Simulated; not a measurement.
# CH4ClOSn radical: one molecule under many settings

How do the results and run time of CH4ClOSn radical respond when the settings are drawn wide?

Method: the settings change from run to run; program: unnamed code, Gaussian basis.

## (1) The molecule

The geometry comes from an earlier relaxation with PBE0-D4/def2-TZVP; it is a stationary point, not always the lowest conformer. Sn takes a core potential in def2 sets; no spin-orbit term is included.

SMILES `[CH3][Sn]([OH])[Cl]`, 8 atoms, charge 0, spin multiplicity 2.

Atoms are counted from 1 here; the program's logs count them from 0.

Bond lengths: C1–Sn2 2.166 Å, C1–H5 1.088 Å, C1–H6 1.088 Å, C1–H7 1.090 Å, Sn2–O3 1.971 Å, Sn2–Cl4 2.366 Å, O3–H8 0.961 Å. Angles: Sn2–C1–H5 109.2°, Sn2–C1–H6 108.9°, Sn2–C1–H7 105.3°, H5–C1–H6 111.1°, H5–C1–H7 111.1°, H6–C1–H7 110.9°, C1–Sn2–O3 103.4°, C1–Sn2–Cl4 107.5°, O3–Sn2–Cl4 103.9°, Sn2–O3–H8 113.7°.

Geometry (Å):

```xyz
8
CH4ClOSn
C    -0.1094    1.3455   -0.1835
Sn   -0.7134   -0.6598    0.3675
O     0.9171   -1.4221    1.1697
Cl   -0.9928   -1.8934   -1.6325
H    -0.9036    1.8121   -0.7624
H     0.1005    1.9120    0.7218
H     0.7928    1.2206   -0.7829
H     1.0010   -2.3717    1.0465
```

## (2) B97/def2-TZVP

Set apart from the defaults: charge +1, multiplicity 1, unrestricted orbitals, the search for lower states set to full.

in.yaml

```yaml
crystal:
  periodic: [false, false, false]
  atoms:
    - {symbol: C, position_ang: [-0.109381, 1.345453, -0.183543]}
    - {symbol: Sn, position_ang: [-0.713449, -0.659845, 0.367486]}
    - {symbol: O, position_ang: [0.917058, -1.422106, 1.169680]}
    - {symbol: Cl, position_ang: [-0.992839, -1.893350, -1.632524]}
    - {symbol: H, position_ang: [-0.903612, 1.812065, -0.762369]}
    - {symbol: H, position_ang: [0.100522, 1.912040, 0.721833]}
    - {symbol: H, position_ang: [0.792837, 1.220591, -0.782870]}
    - {symbol: H, position_ang: [1.000964, -2.371748, 1.046508]}
basis:
  gaussian: {orbitals: def2-TZVP}
total_charge: 1
magnetization: {spin_polarized: true, initial_magnetization: 0}
hamiltonian: {xc: {name: B97}}
scf: {lower_state_search: full}
```

The run is started by

```
dft run in.yaml --threads 4 --pin off --events-out ev --progress --plain --max-ram 10444MiB
```

The program printed:

```text
Functional definition: B97
  name "B97"
  cite "Becke, J. Chem. Phys. 107, 8554 (1997) doi:10.1063/1.475007"
  parameter cx = 0.1943
  parameter cx0 = 0.8094
  parameter cx1 = 0.5073
  parameter cx2 = 0.7481
  parameter css0 = 0.1737
  parameter css1 = 2.3487
  parameter css2 = -2.4868
  parameter cos0 = 0.9454
  parameter cos1 = 0.7471
  parameter cos2 = -4.5961
  exchange = spin_sum(e_x_unif_s*poly(b97_u_x, cx0, cx1, cx2)) + cx*exact_x
  correlation = spin_sum(e_c_pw_same_spin*poly(b97_u_same, css0, css1, css2))
      + integral(e_c_pw_opposite_spin*poly(b97_u_opposite, cos0, cos1, cos2))
1202 factors; their error is unknown
mean field evaluation 1: about -21474.0125 eV, gradient 7.5e1 eV
mean field evaluation 2: about -21343.7736 eV, gradient 1.6e2 eV
mean field evaluation 4: about -21494.0801 eV, gradient 2.2e1 eV
mean field evaluation 8: about -21496.1299 eV, gradient 1.4e-1 eV
mean field evaluation 16: about -21496.2088 eV, gradient 3.2e-3 eV
mean field evaluation 32: about -21462.2150 eV, gradient 4.9e1 eV
mean field -21496.20881918 eV, -789.9711034512 hartree, gradient 4.4e-5 eV, S^2 0.000000; 2 other end points of the search recorded, 0 dependent functions left out
reference -21496.20884472 eV, -789.9711043897 hartree; 28, 28 occupied and 145, 145 virtual orbitals, 1202 factors
Total energy: -21496.20884472 eV, -789.9711043897 hartree
```

It took 8.5 s on 4 threads of Arm Neoverse V2, shared host; peak memory 0.79 GiB.

⟨S²⟩ 0.000.

## (3) wB97X/def2-TZVPP

This run has charge +1, multiplicity 1, unrestricted orbitals, relativity set to scalar, high accuracy.

in.yaml, as its differences from that of step 2:

```diff
@@ -12,6 +12,7 @@
 basis:
-  gaussian: {orbitals: def2-TZVP}
+  gaussian: {orbitals: def2-TZVPP}
 total_charge: 1
 magnetization: {spin_polarized: true, initial_magnetization: 0}
-hamiltonian: {xc: {name: B97}}
-scf: {lower_state_search: full}
+hamiltonian: {xc: {name: wB97X}, pseudopotentials: {relativity: scalar}}
+accuracy: high
+output: {forces: true}
```

Launched as before.

The program printed, cut to the lines that bear on the results:

```text
Functional definition: wB97X
  name "wB97X"
  cite "Chai & Head-Gordon, J. Chem. Phys. 128, 084106 (2008) doi:10.1063/1.2834918"
  cite "Becke, J. Chem. Phys. 107, 8554 (1997) doi:10.1063/1.475007"
[...]
  # The coefficients of nought are those of the uniform gas.
[...]
      + exact_x_lr(omega)
[...]
      + integral(e_c_pw_opposite_spin*poly(b97_u_opposite, 1, cos1, cos2, cos3, cos4))
3725 factors; integrals over basis functions are off by at most 3.3e-8 eV
506 factors; integrals over basis functions are off by at most 2.4e-9 eV
[...]
mean field -21534.07546159 eV, -791.3626768927 hartree, gradient 4.7e-8 eV, S^2 0.000000; 1 other end points of the search recorded, 0 dependent functions left out
[...]
reference -21534.07545805 eV, -791.3626767629 hartree; 28, 28 occupied and 182, 182 virtual orbitals, 3725 factors
Total energy: -21534.07545805 eV, -791.3626767629 hartree
Relativity: scalar
Atom 0 at    -0.109381     1.345453    -0.183543 Å, force    -0.708962     0.811594     0.523632 eV/Å
Atom 1 at    -0.713449    -0.659845     0.367486 Å, force     2.632081    -0.762685    -2.111527 eV/Å
Atom 2 at     0.917058    -1.422106     1.169680 Å, force    -1.650051     0.403192    -0.134014 eV/Å
Atom 3 at    -0.992839    -1.893350    -1.632524 Å, force    -0.328555     0.566516     1.512558 eV/Å
Atom 4 at    -0.903612     1.812065    -0.762369 Å, force    -0.042492    -0.116788     0.062477 eV/Å
Atom 5 at     0.100522     1.912040     0.721833 Å, force    -0.045903    -0.084481    -0.005607 eV/Å
Atom 6 at     0.792837     1.220591    -0.782870 Å, force    -0.028908    -0.608041     0.066007 eV/Å
Atom 7 at     1.000964    -2.371748     1.046508 Å, force     0.172791    -0.209307     0.086475 eV/Å
Dipole moment:    -0.252038     0.534285     0.367010 e Å
```

It took 44 s on 4 threads of Arm Neoverse V2, shared host; peak memory 2.2 GiB.

Largest force 3.459 eV/Å, ⟨S²⟩ 0.000.

## (4) r2SCANh/def2-SVPD

This run has atoms shaken by 0.15 Å, D4 dispersion.

in.yaml

```yaml
crystal:
  periodic: [false, false, false]
  atoms:
    - {symbol: C, position_ang: [-0.135938, 1.395516, -0.052644]}
    - {symbol: Sn, position_ang: [-0.829302, -0.878531, 0.215126]}
    - {symbol: O, position_ang: [0.935810, -1.401615, 1.288931]}
    - {symbol: Cl, position_ang: [-0.786437, -1.968203, -1.826613]}
    - {symbol: H, position_ang: [-0.984529, 1.806767, -0.671163]}
    - {symbol: H, position_ang: [-0.033524, 1.783328, 0.876877]}
    - {symbol: H, position_ang: [0.862266, 1.382091, -0.807783]}
    - {symbol: H, position_ang: [0.970142, -2.418362, 1.340748]}
basis:
  gaussian: {orbitals: def2-SVPD}
magnetization: {spin_polarized: true, initial_magnetization: 1}
hamiltonian: {xc: {name: r2SCANh}, dispersion: d4}
output: {forces: true}
```

The command is unchanged.

The program printed, cut to the lines that bear on the results:

```text
Functional definition: r2SCANh
  name "r2SCANh"
  cite "Bursch, Neugebauer, Ehlert & Grimme, J. Chem. Phys. 156, 134105 (2022) doi:10.1063/5.0086040"
  cite "Furness, Kaplan, Ning, Perdew & Sun, J. Phys. Chem. Lett. 11, 8208 (2020) doi:10.1021/acs.jpclett.0c02405"
  cite "Furness, Kaplan, Ning, Perdew & Sun, J. Phys. Chem. Lett. 11, 9248 (2020) doi:10.1021/acs.jpclett.0c03077"
  parent r2scan
[...]
1412 factors; integrals over basis functions are off by at most 1.4e-3 eV
[...]
mean field -21496.85800525 eV, -789.9949605991 hartree, gradient 4.6e-5 eV, S^2 0.764545; 0 other end points of the search recorded, 0 dependent functions left out
[...]
reference -21496.85802782 eV, -789.9949614285 hartree; 29, 28 occupied and 105, 106 virtual orbitals, 1412 factors
Total energy: -21496.90323781 eV, -789.9966228651 hartree
Atom 0 at    -0.135938     1.395516    -0.052644 Å, force     0.652080    -2.192029    -6.450474 eV/Å
Atom 1 at    -0.829302    -0.878531     0.215126 Å, force     1.843121     1.595470     1.884233 eV/Å
Atom 2 at     0.935810    -1.401615     1.288931 Å, force    -1.429283    -2.258864    -0.752549 eV/Å
Atom 3 at    -0.786437    -1.968203    -1.826613 Å, force     0.101016    -0.599232    -1.060271 eV/Å
Atom 4 at    -0.984529     1.806767    -0.671163 Å, force     0.732769    -0.110201     0.799883 eV/Å
Atom 5 at    -0.033524     1.783328     0.876877 Å, force     0.560032     1.401301     3.181975 eV/Å
Atom 6 at     0.862266     1.382091    -0.807783 Å, force    -2.593972    -0.143133     2.459126 eV/Å
Atom 7 at     0.970142    -2.418362     1.340748 Å, force     0.134237     2.306688    -0.061924 eV/Å
Dipole moment:    -0.369460     0.251510     0.158035 e Å
```

Run time: 6 s. Hardware: 4 threads of Arm Neoverse V2, shared host; peak memory 0.56 GiB.

Largest force 6.844 eV/Å, dipole 2.28 D, ⟨S²⟩ 0.765.

## (5) wPBEh/def2-SVPD

Set apart from the defaults: restricted open-shell orbitals, a point charge of 1.00 e beside it, high accuracy.

in.yaml

```yaml
crystal:
  periodic: [false, false, false]
  atoms:
    - {symbol: C, position_ang: [-0.109381, 1.345453, -0.183543]}
    - {symbol: Sn, position_ang: [-0.713449, -0.659845, 0.367486]}
    - {symbol: O, position_ang: [0.917058, -1.422106, 1.169680]}
    - {symbol: Cl, position_ang: [-0.992839, -1.893350, -1.632524]}
    - {symbol: H, position_ang: [-0.903612, 1.812065, -0.762369]}
    - {symbol: H, position_ang: [0.100522, 1.912040, 0.721833]}
    - {symbol: H, position_ang: [0.792837, 1.220591, -0.782870]}
    - {symbol: H, position_ang: [1.000964, -2.371748, 1.046508]}
basis:
  gaussian: {orbitals: def2-SVPD, point_charges: [{charge: 1.00, position_ang: [5.481, -0.678, 0.199]}]}
magnetization: {spin_polarized: false, initial_magnetization: 1}
hamiltonian: {xc: {name: wPBEh}}
accuracy: high
```

Same command.

The program printed, cut to the lines that bear on the results:

```text
Functional definition: wPBEh
  name "wPBEh"
  cite "Heyd, Scuseria & Ernzerhof, J. Chem. Phys. 118, 8207 (2003) doi:10.1063/1.1564060"
  cite "Krukau, Vydrov, Izmaylov & Scuseria, J. Chem. Phys. 125, 224106 (2006) doi:10.1063/1.2404663"
  cite "Heyd & Scuseria, J. Chem. Phys. 120, 7274 (2004) doi:10.1063/1.1668634"
  cite "Ernzerhof & Perdew, J. Chem. Phys. 109, 3313 (1998) doi:10.1063/1.476928"
  cite "Perdew, Burke & Ernzerhof, Phys. Rev. Lett. 77, 3865 (1996) doi:10.1103/PhysRevLett.77.3865"
  parent pbe
[...]
2779 factors; integrals over basis functions are off by at most 4.0e-9 eV
167 factors; integrals over basis functions are off by at most 1.2e-9 eV
[...]
mean field -21492.03353316 eV, -789.8176645202 hartree, gradient 4.4e-8 eV, S^2 0.750000; 1 other end points of the search recorded, 0 dependent functions left out
reference -21492.03353756 eV, -789.8176646817 hartree; 29, 28 occupied and 105, 106 virtual orbitals, 2779 factors
Total energy: -21492.03353756 eV, -789.8176646817 hartree
```

Wall time 9 s (4 threads of Arm Neoverse V2, shared host); peak memory 0.83 GiB.

## (6) B3LYP/def2-TZVP

in.yaml, as its differences from that of step 5:

```diff
@@ -12,5 +12,5 @@
 basis:
-  gaussian: {orbitals: def2-SVPD, point_charges: [{charge: 1.00, position_ang: [5.481, -0.678, 0.199]}]}
-magnetization: {spin_polarized: false, initial_magnetization: 1}
-hamiltonian: {xc: {name: wPBEh}}
-accuracy: high
+  gaussian: {orbitals: def2-TZVP}
+magnetization: {spin_polarized: true, initial_magnetization: 1}
+hamiltonian: {xc: {name: B3LYP}}
+output: {forces: true}
```

Launched as before.

The program printed, cut to the lines that bear on the results:

```text
Functional definition: B3LYP
  name "B3LYP"
  cite "Stephens, Devlin, Chabalowski & Frisch, J. Phys. Chem. 98, 11623 (1994) doi:10.1021/j100096a001"
  cite "Becke, Phys. Rev. A 38, 3098 (1988) doi:10.1103/PhysRevA.38.3098"
  cite "Lee, Yang & Parr, Phys. Rev. B 37, 785 (1988) doi:10.1103/PhysRevB.37.785"
  cite "Vosko, Wilk & Nusair, Can. J. Phys. 58, 1200 (1980) doi:10.1139/p80-159"
[...]
1202 factors; their error is unknown
[...]
mean field -21509.03914395 eV, -790.4426091897 hartree, gradient 3.3e-5 eV, S^2 0.754030; 0 other end points of the search recorded, 0 dependent functions left out
[...]
reference -21509.03941007 eV, -790.4426189694 hartree; 29, 28 occupied and 144, 145 virtual orbitals, 1202 factors
Total energy: -21509.03941007 eV, -790.4426189694 hartree
Atom 0 at    -0.109381     1.345453    -0.183543 Å, force     0.128650     0.353177    -0.096343 eV/Å
Atom 1 at    -0.713449    -0.659845     0.367486 Å, force    -0.419663     0.019503     0.248286 eV/Å
Atom 2 at     0.917058    -1.422106     1.169680 Å, force     0.292920    -0.020715     0.162537 eV/Å
Atom 3 at    -0.992839    -1.893350    -1.632524 Å, force    -0.050589    -0.201709    -0.324790 eV/Å
Atom 4 at    -0.903612     1.812065    -0.762369 Å, force     0.028969    -0.010011     0.022450 eV/Å
Atom 5 at     0.100522     1.912040     0.721833 Å, force    -0.007076    -0.011359    -0.034312 eV/Å
Atom 6 at     0.792837     1.220591    -0.782870 Å, force    -0.028176     0.020115     0.017352 eV/Å
Atom 7 at     1.000964    -2.371748     1.046508 Å, force     0.054966    -0.149001     0.004820 eV/Å
Dipole moment:    -0.143102     0.326693     0.253516 e Å
```

It took 3.3 s on 4 threads of Arm Neoverse V2, shared host; peak memory 0.53 GiB.

Largest force 0.488 eV/Å, dipole 2.10 D, ⟨S²⟩ 0.754.

## (7) rPW86-PBE/def2-SVPD

Options: the search for lower states set to light.

in.yaml, as its differences from that of step 6:

```diff
@@ -12,5 +12,6 @@
 basis:
-  gaussian: {orbitals: def2-TZVP}
+  gaussian: {orbitals: def2-SVPD}
 magnetization: {spin_polarized: true, initial_magnetization: 1}
-hamiltonian: {xc: {name: B3LYP}}
+hamiltonian: {xc: {name: rPW86-PBE}}
+scf: {lower_state_search: light}
 output: {forces: true}
```

Launched as before.

The program printed, cut to the lines that bear on the results:

```text
Functional definition: rPW86-PBE
  name "rPW86-PBE"
  cite "Murray, Lee & Langreth, J. Chem. Theory Comput. 5, 2754 (2009) doi:10.1021/ct900365q"
  cite "Perdew, Burke & Ernzerhof, Phys. Rev. Lett. 77, 3865 (1996) doi:10.1103/PhysRevLett.77.3865"
  parent pbe
[...]
1239 factors; their error is unknown
[...]
mean field -21520.98397518 eV, -790.8815736411 hartree, gradient 9.8e-6 eV, S^2 0.751898; 0 other end points of the search recorded, 0 dependent functions left out
[...]
reference -21520.98409902 eV, -790.8815781921 hartree; 29, 28 occupied and 105, 106 virtual orbitals, 1239 factors
Total energy: -21520.98409902 eV, -790.8815781921 hartree
Atom 0 at    -0.109381     1.345453    -0.183543 Å, force     0.108750     0.286846    -0.064889 eV/Å
Atom 1 at    -0.713449    -0.659845     0.367486 Å, force    -1.442892     0.498734     0.480849 eV/Å
Atom 2 at     0.917058    -1.422106     1.169680 Å, force     1.191067     0.041590     0.659175 eV/Å
Atom 3 at    -0.992839    -1.893350    -1.632524 Å, force    -0.132083    -0.557427    -0.934632 eV/Å
Atom 4 at    -0.903612     1.812065    -0.762369 Å, force    -0.322966     0.190843    -0.238236 eV/Å
Atom 5 at     0.100522     1.912040     0.721833 Å, force     0.091737     0.238133     0.369692 eV/Å
Atom 6 at     0.792837     1.220591    -0.782870 Å, force     0.367698    -0.039543    -0.248015 eV/Å
Atom 7 at     1.000964    -2.371748     1.046508 Å, force     0.138688    -0.659176    -0.023945 eV/Å
Dipole moment:    -0.112761     0.351584     0.248779 e Å
```

It took 4.7 s on 4 threads of Arm Neoverse V2, shared host; peak memory 0.32 GiB.

Largest force 1.601 eV/Å, dipole 2.14 D, ⟨S²⟩ 0.752.

## (8) B3LYP/ANO-RCC-VTZP

Set apart from the defaults: high accuracy.

in.yaml, as its differences from that of step 7:

```diff
@@ -12,6 +12,6 @@
 basis:
-  gaussian: {orbitals: def2-SVPD}
+  gaussian: {orbitals: ANO-RCC-VTZP}
 magnetization: {spin_polarized: true, initial_magnetization: 1}
-hamiltonian: {xc: {name: rPW86-PBE}}
-scf: {lower_state_search: light}
+hamiltonian: {xc: {name: B3LYP}}
+accuracy: high
 output: {forces: true}
```

Launched as before.

The program printed, cut to the lines that bear on the results:

```text
Functional definition: B3LYP
  name "B3LYP"
  cite "Stephens, Devlin, Chabalowski & Frisch, J. Phys. Chem. 98, 11623 (1994) doi:10.1021/j100096a001"
  cite "Becke, Phys. Rev. A 38, 3098 (1988) doi:10.1103/PhysRevA.38.3098"
  cite "Lee, Yang & Parr, Phys. Rev. B 37, 785 (1988) doi:10.1103/PhysRevB.37.785"
  cite "Vosko, Wilk & Nusair, Can. J. Phys. 58, 1200 (1980) doi:10.1139/p80-159"
[...]
4086 factors; integrals over basis functions are off by at most 5.0e-9 eV
[...]
mean field -183789.86988134 eV, -6754.1531408909 hartree, gradient 3.4e-8 eV, S^2 0.753930; 0 other end points of the search recorded, 0 dependent functions left out
[...]
reference -183789.86992847 eV, -6754.1531426231 hartree; 43, 42 occupied and 175, 176 virtual orbitals, 4086 factors
Total energy: -183789.86992847 eV, -6754.1531426231 hartree
Relativity: scalar
Atom 0 at    -0.109381     1.345453    -0.183543 Å, force     0.141083     0.405340    -0.103604 eV/Å
Atom 1 at    -0.713449    -0.659845     0.367486 Å, force    -0.455310     0.065387     0.264924 eV/Å
Atom 2 at     0.917058    -1.422106     1.169680 Å, force     0.326171    -0.131880     0.152881 eV/Å
Atom 3 at    -0.992839    -1.893350    -1.632524 Å, force    -0.054681    -0.224448    -0.361380 eV/Å
Atom 4 at    -0.903612     1.812065    -0.762369 Å, force     0.060542    -0.032644     0.047684 eV/Å
Atom 5 at     0.100522     1.912040     0.721833 Å, force    -0.016013    -0.035065    -0.071265 eV/Å
Atom 6 at     0.792837     1.220591    -0.782870 Å, force    -0.063130     0.017572     0.040486 eV/Å
Atom 7 at     1.000964    -2.371748     1.046508 Å, force     0.061337    -0.064261     0.030275 eV/Å
Dipole moment:    -0.154645     0.358625     0.253610 e Å
```

Wall time 3.1 min (4 threads of Arm Neoverse V2, shared host); peak memory 2.2 GiB.

Largest force 0.531 eV/Å, dipole 2.24 D, ⟨S²⟩ 0.754.

## (9) CAM-B3LYP/STO-3G

Options: D3(BJ) dispersion, the search for lower states set to full.

in.yaml, as its differences from that of step 8:

```diff
@@ -12,6 +12,5 @@
 basis:
-  gaussian: {orbitals: ANO-RCC-VTZP}
+  gaussian: {orbitals: STO-3G}
 magnetization: {spin_polarized: true, initial_magnetization: 1}
-hamiltonian: {xc: {name: B3LYP}}
-accuracy: high
-output: {forces: true}
+hamiltonian: {xc: {name: CAM-B3LYP}, dispersion: d3bj}
+scf: {lower_state_search: full}
```

Same command.

The program printed, cut to the lines that bear on the results:

```text
Functional definition: CAM-B3LYP
  name "CAM-B3LYP"
  cite "Yanai, Tew & Handy, Chem. Phys. Lett. 393, 51 (2004) doi:10.1016/j.cplett.2004.06.011"
  cite "Iikura, Tsuneda, Yanai & Hirao, J. Chem. Phys. 115, 3540 (2001) doi:10.1063/1.1383587"
  cite "Becke, Phys. Rev. A 38, 3098 (1988) doi:10.1103/PhysRevA.38.3098"
  cite "Lee, Yang & Parr, Phys. Rev. B 37, 785 (1988) doi:10.1103/PhysRevB.37.785"
  cite "Vosko, Wilk & Nusair, Can. J. Phys. 58, 1200 (1980) doi:10.1139/p80-159"
[...]
  # Exact exchange under (alpha + beta erf(omega r))/r, Becke's under what is left of 1/r.
[...]
655 factors; integrals over basis functions are off by at most 2.8e-5 eV
174 factors; integrals over basis functions are off by at most 2.1e-6 eV
[...]
mean field -177823.39559648 eV, -6534.8892551440 hartree, gradient 3.0e-5 eV, S^2 0.754076; 3 other end points of the search recorded, 0 dependent functions left out
reference -177823.39569151 eV, -6534.8892586364 hartree; 43, 42 occupied and 7, 8 virtual orbitals, 655 factors
Total energy: -177823.55385766 eV, -6534.8950711351 hartree
```

Run time: 1.9 s. Hardware: 4 threads of Arm Neoverse V2, shared host.

⟨S²⟩ 0.754.

## (10) The runs in one table

```tsv
level	charge	multiplicity	geometry	functions	energy (eV)	time
B97/def2-TZVP	1	1	relaxed	173	-21496.209	8.5 s
wB97X/def2-TZVPP	1	1	relaxed	210	-21534.075	44 s
r2SCANh/def2-SVPD	0	2	shaken	134	-21496.903	6 s
wPBEh/def2-SVPD	0	2	relaxed, point charge	134	-21492.034	9 s
B3LYP/def2-TZVP	0	2	relaxed	173	-21509.039	3.3 s
rPW86-PBE/def2-SVPD	0	2	relaxed	134	-21520.984	4.7 s
B3LYP/ANO-RCC-VTZP	0	2	relaxed	218	-183789.870	3.1 min
CAM-B3LYP/STO-3G	0	2	relaxed	50	-177823.554	1.9 s
```

## (11) Outcome

| quantity | value |
| --- | --- |
| runs | 8 |
| quickest | CAM-B3LYP/STO-3G, 1.9 s |
| slowest | B3LYP/ANO-RCC-VTZP, 3.1 min |
| spread of total energies, same state and geometry | 162280.8 eV |
| dipole, same state and geometry | 2.10 to 2.24 D |

In words: B3LYP/ANO-RCC-VTZP took 95 times as long as CAM-B3LYP/STO-3G. Total energies of the same state differ by 162281 eV between levels (basis, cores and relativity included), so only differences within one level mean anything. Relativity, where set, shifts totals too. At the PBE0-D4/def2-TZVP geometry and in the same state, other levels leave forces up to 1.60 eV/Å (rPW86-PBE/def2-SVPD), against 6.8 eV/Å where the atoms were moved. The dipole changes by 6 % between the lowest and highest value.
